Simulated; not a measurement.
# InP: a jump of Cu

How high is the barrier in InP when interstitial Cu hops to an equivalent place? Supercell of 16 sites with charge +1; relaxed ends, then a climbing-image band.

Method: DFT PBE, scalar-relativistic, plane waves, PAW.

1 further run of the same task is left out (set aside as unsound or not needed).

**1. Starting point**

It takes space group F-43m (No. 216, cubic). The conventional cell has a = 5.960 Å, b = 5.960 Å, c = 5.960 Å, α = 90.00°, β = 90.00°, γ = 90.00°. In (site symmetry -43m) is surrounded by 4 P at 2.58 Å. P (site symmetry -43m) is surrounded by 4 In at 2.58 Å.

Coordinates:

```
In P
1.0
     0.00000    2.97989    2.97989
     2.97989    0.00000    2.97989
     2.97989    2.97989    0.00000
In P
1 1
Direct
  0.00000 0.00000 0.00000
  0.25000 0.25000 0.25000
```

It goes back to an entry of the Materials Project.

It is the result of an earlier relaxation at this level (volume 26.46 Å³/atom; gap on the mesh: 0.44 eV).

**2. The defect cell, relaxed**

The supercell's rows are 0 -2 2; 0 -2 0; 2 -2 0 in vectors of the relaxed cell. Atom 17 is the Cu that will move.

Input file input.yaml:

```yaml
crystal:
  lattice:
    - [0.0, 5.9597880294, -5.9597880294]
    - [-5.9597880294, 0.0, -5.9597880294]
    - [-5.9597880294, 5.9597880294, 0.0]
  atoms:
    - { symbol: In, position: [0.5, 0.0, 0.5] }
    - { symbol: In, position: [0.0, 1.0, 0.5] }
    - { symbol: In, position: [0.5, 0.5, 0.5] }
    - { symbol: In, position: [0.0, 0.5, 0.5] }
    - { symbol: In, position: [0.5, 0.0, 0.0] }
    - { symbol: In, position: [0.0, 1.0, 0.0] }
    - { symbol: In, position: [0.5, 0.5, 0.0] }
    - { symbol: In, position: [0.0, 0.5, 0.0] }
    - { symbol: P, position: [0.625, 0.125, 0.125] }
    - { symbol: P, position: [0.125, 0.125, 0.125] }
    - { symbol: P, position: [0.625, 0.625, 0.125] }
    - { symbol: P, position: [0.125, 0.625, 0.125] }
    - { symbol: P, position: [0.625, 0.125, 0.625] }
    - { symbol: P, position: [0.125, 0.125, 0.625] }
    - { symbol: P, position: [0.625, 0.625, 0.625] }
    - { symbol: P, position: [0.125, 0.625, 0.625] }
    - { symbol: Cu, position: [0.3735903587, 0.8781947451, 0.3841251963] }
total_charge: 1
basis:
  ecutwfc: 420
  xc_grid: 2
kpoints:
  mp_grid: { grid: [3, 3, 3], shift: [0.0, 0.0, 0.0] }
hamiltonian:
  xc: pbe
scf:
  occupations: { method: gaussian, width: 0.02 }
output:
  forces: true
  stress: false
  eigenvalues: true
  write_density: true
  write_potential: true
  elf: true
  volumetric_format: npy
relax:
  adjacent_minimum: "off"
  f_tol: 0.02
  max_steps: 60
```

Started as:

```console
> dft run input.yaml --threads 4 --pin off --max-ram 10240MiB --backend cpu --events-out ev --progress --plain --runs-dir out
```

What it wrote, shortened:

```text
Warning: RAYON_NUM_THREADS=4 ignored (pool sized by the plan → 4); use --threads N
[...]
Pseudopotentials: kind: paw
Pseudopotential: In, paw, valence charge 13, recommended cutoff 420 eV (normal), In.paw
Pseudopotential: P, paw, valence charge 5, recommended cutoff 420 eV (normal), P.paw
Pseudopotential: Cu, paw, valence charge 19, recommended cutoff 420 eV (normal), Cu.paw
Functional definition: PBE
[...]
Crystal: 17 atoms, lattice volume = 423.372 Å³
Basis set: ecut = 420 eV, 8363 PW (Γ), exchange–correlation on 120×120×120 points (8 copies of the dense FFT grid, shifted against one another)
Bands: 98, of which v1, the nominal top of the filled ones, is band 81 counted from 1 (80 counted from 0)
Symmetry: 1 space group operations
Space group: P1 (ITA 1), of the structure as read, at distance tolerance 7.5e-5 Å
k-points: 14 of 27 (time reversal used)
[...]
SCF iter   1: F=—  HF=-57463.468422 eV  |F-HF|=—  |Δ(HF+E_count)|=         —  Δρ=2.96e-2  dr2=3.48e0  ethr=1.77e-3  ⟨swp⟩=8.1  Hψ=5627  notcnv=0  defer=52
[...]
relax step   1: F+E_penalty+E_count = -57462.55412826 eV  Δ(F+E_penalty+E_count) = +0.000e0 eV  max|allowed force component| = 8.793e-1 eV/Å  Δτ_max = 0.0000 Å  (12 SCF iters, dr2 threshold 1.00e-5 eV, accepted)
[...]
relax step   5: F+E_penalty+E_count = -57462.92951214 eV  Δ(F+E_penalty+E_count) = -1.108e-1 eV  max|allowed force component| = 3.129e-1 eV/Å  Δτ_max = 0.2000 Å  (7 SCF iters, dr2 threshold 5.74e-6 eV, accepted)
[...]
relax step   9: F+E_penalty+E_count = -57463.28622549 eV  Δ(F+E_penalty+E_count) = -1.056e-1 eV  max|allowed force component| = 3.955e-1 eV/Å  Δτ_max = 0.1954 Å  (6 SCF iters, dr2 threshold 1.00e-4 eV, accepted)
[...]
relax step  13: F+E_penalty+E_count = -57463.61071032 eV  Δ(F+E_penalty+E_count) = -2.847e-2 eV  max|allowed force component| = 5.883e-2 eV/Å  Δτ_max = 0.2000 Å  (8 SCF iters, dr2 threshold 2.52e-6 eV, accepted)
[...]
relax step  15: F+E_penalty+E_count = -57463.61776331 eV  Δ(F+E_penalty+E_count) = -3.737e-7 eV  max|allowed force component| = 1.820e-2 eV/Å  Δτ_max = 0.0000 Å  (4 SCF iters, accepted)
relax step  16: F+E_penalty+E_count = -57463.61704779 eV  Δ(F+E_penalty+E_count) = +7.155e-4 eV  max|allowed force component| = 5.503e-2 eV/Å  Δτ_max = 0.0323 Å  (8 SCF iters, rejected (line search))
[...]
SCF iter   5: F=—  HF=-57463.618110 eV  |F-HF|=—  |Δ(HF+E_count)|=   2.10e-4  Δρ=3.77e-5  dr2=4.86e-6  ethr=6.57e-9  ⟨swp⟩=2.1  Hψ=2268  notcnv=0  defer=152
```

**3. More of the same log: Cu interstitial, charge +1, atoms relaxed**

Output, continued, shortened:

```text
SCF iter   6: F=—  HF=-57463.618109 eV  |F-HF|=—  |Δ(HF+E_count)|=   5.32e-7  Δρ=1.18e-5  dr2=8.53e-7  ethr=3.00e-9  ⟨swp⟩=2.0  Hψ=1546  notcnv=0  defer=152
[...]
SCF iter   8: F=-57463.618109 eV  HF=-57463.618109 eV  |F-HF|=1.18e-8  |Δ(HF+E_count)|=   1.99e-8  Δρ=1.99e-6  dr2=1.65e-8  ethr=6.17e-11  ⟨swp⟩=18.7  Hψ=10229  notcnv=0
[...]
relax step  17: F+E_penalty+E_count = -57463.61810919 eV  Δ(F+E_penalty+E_count) = -3.459e-4 eV  max|allowed force component| = 4.362e-3 eV/Å  Δτ_max = 0.0161 Å  (8 SCF iters, accepted)
SCF converged after 8 iterations
Free energy (F): -57463.618109 eV
[...]
E sigma→0 (E₀):  -57463.617691 eV
Entropy (-TS):   -0.000836 eV (-0.049 meV/atom)
Fermi energy:    7.122607 eV
[...]
--- Forces (eV/Å), atoms counted from 1 ---
  atom   1  In     0.00070780    -0.00084863    -0.00149106
  atom   2  In    -0.00007060    -0.00064938     0.00006507
[...]
    - { symbol: In, position: [0.5093832281180082, 0.5030276597201395, -0.014492466771267531] }
    - { symbol: In, position: [0.002744569842395128, 0.5030161183246787, -0.01464735297883668] }
    - { symbol: P, position: [0.6312068640521511, 0.1314799848743045, 0.1070966166197827] }
    - { symbol: P, position: [0.13103053116844832, 0.13147520963208442, 0.106963256075719] }
    - { symbol: P, position: [0.6312024979512981, 0.6313084744338312, 0.10695881640142624] }
    - { symbol: P, position: [0.13399526481320845, 0.6342674993648281, 0.09824867499601153] }
    - { symbol: P, position: [0.6273795165405465, 0.12765460578013282, 0.6184469532836703] }
    - { symbol: P, position: [0.13238600889852137, 0.12592832969556467, 0.6100124656459674] }
    - { symbol: P, position: [0.6256650489152662, 0.6326574680477011, 0.6100082315451567] }
    - { symbol: P, position: [0.1321795212193544, 0.6324568591197857, 0.6098216124534883] }
    - { symbol: Cu, position: [0.27771149784470583, 0.7779658303973084, 0.6667516695092734] }
```

Run time: 2.4 min. Hardware: 4 threads of AMD EPYC 9R45 (Zen 5), shared host; peak memory 1.5 GiB.

Relaxation path:

| step | energy from step 1 (eV/cell) | largest force component (eV/Å) |
| --- | --- | --- |
| 1 | 0.0000 | 0.8793 |
| 2 | -0.1302 | 0.3748 |
| 3 | -0.1983 | 0.0970 |
| 4 | -0.2646 | 0.2930 |
| 5 | -0.3754 | 0.3129 |
| 6 | -0.4239 | 0.3248 |
| 7 | -0.5271 | 0.2937 |
| 8 | -0.6265 | 0.3940 |
| 9 | -0.7321 | 0.3955 |
| 10 | -0.8510 | 0.3389 |
| 11 | -0.9615 | 0.2408 |
| 12 | -1.0281 | 0.1100 |
| 13 | -1.0566 | 0.0588 |
| 14 | -1.0636 | 0.0183 |
| 15 | -1.0636 | 0.0182 |
| 16x | -1.0629 | 0.0550 |
| 17 | -1.0640 | 0.0044 |

Step 1 is the start. Step 15 solves the same geometry again. 1 step was tried and not accepted (16; marked x where the table lists them).

Largest move: Cu17, 1.95 Å.

For the maps the cell is shifted so that the defect's site lies at its middle.

Density in a lattice plane of the grid's cell (edges 8.43 and 8.43 Å, at 0.499 of the third edge), which holds Cu.

Ten even steps from ' ' (0.01 e/Å³) to '@' (49.66 e/Å³):
```
                                                
                                                
                                                
                                                
                                                
                                                
                                                
                                                
                      ::==..                    
                      ::@@**                    
                        ::--..                  
                                                
                                                
                                                
                                                
                                                
                                                
                                                
                                                
                                                
```
Columns run along the first of these edges and rows up along the second, over one cell in 24 and 20 even steps from the bottom left corner. Atoms in the plane (fractional): Cu at (0.51, 0.50).

ELF in the same plane.

Ten even steps from ' ' (0.01) to '@' (0.86):
```
      ::++%%@@@@@@##==..      ::++##@@@@@@##==..
..    ..==##@@@@@@@@##==..    ..==##@@@@@@@@##==
::      ::++##@@@@@@%%++::      ::++##@@@@@@%%++
--..      ::==**%%%%##++--..      ::==##%%%%##++
::..        ..--======--::..        ..--==++++==
              ............              ........
              ..............                    
        ..::::......::::::........::....        
      ..--====--::..::++**--....--======::..    
      ::++######++::..==@@%%::..--**####**==..  
      ::++%%@@@@%%++::::==++--..::**%%@@%%##==..
..    ..==##@@@@@@%%++::..::::..::++%%@@@@@@##==
--      ::++%%@@@@%%##==::......::==**%%@@@@%%**
--..      ::++##%%%%##++::........::==**##%%##**
::..        ..--==++==--::..      ....::==++++==
..              ........                ........
                                                
        ..::....                ..::::..        
      ..--==++==::            ..--++++==::..    
      ::++##%%##**--..        ::++##%%##**==..  
```
Columns run along the first of these edges and rows up along the second, over one cell in 24 and 20 even steps from the bottom left corner. Atoms in the plane (fractional): Cu at (0.51, 0.50).

Both are smooth fields of the valence electrons: close to the nuclei they are not physical.

The highest ELF values outside the cores: 0.91 on the P–In line, 0.9 Å from P; 0.90 in the shell around P, 0.8 Å from P.

(Part 1 of 2 ends here.)
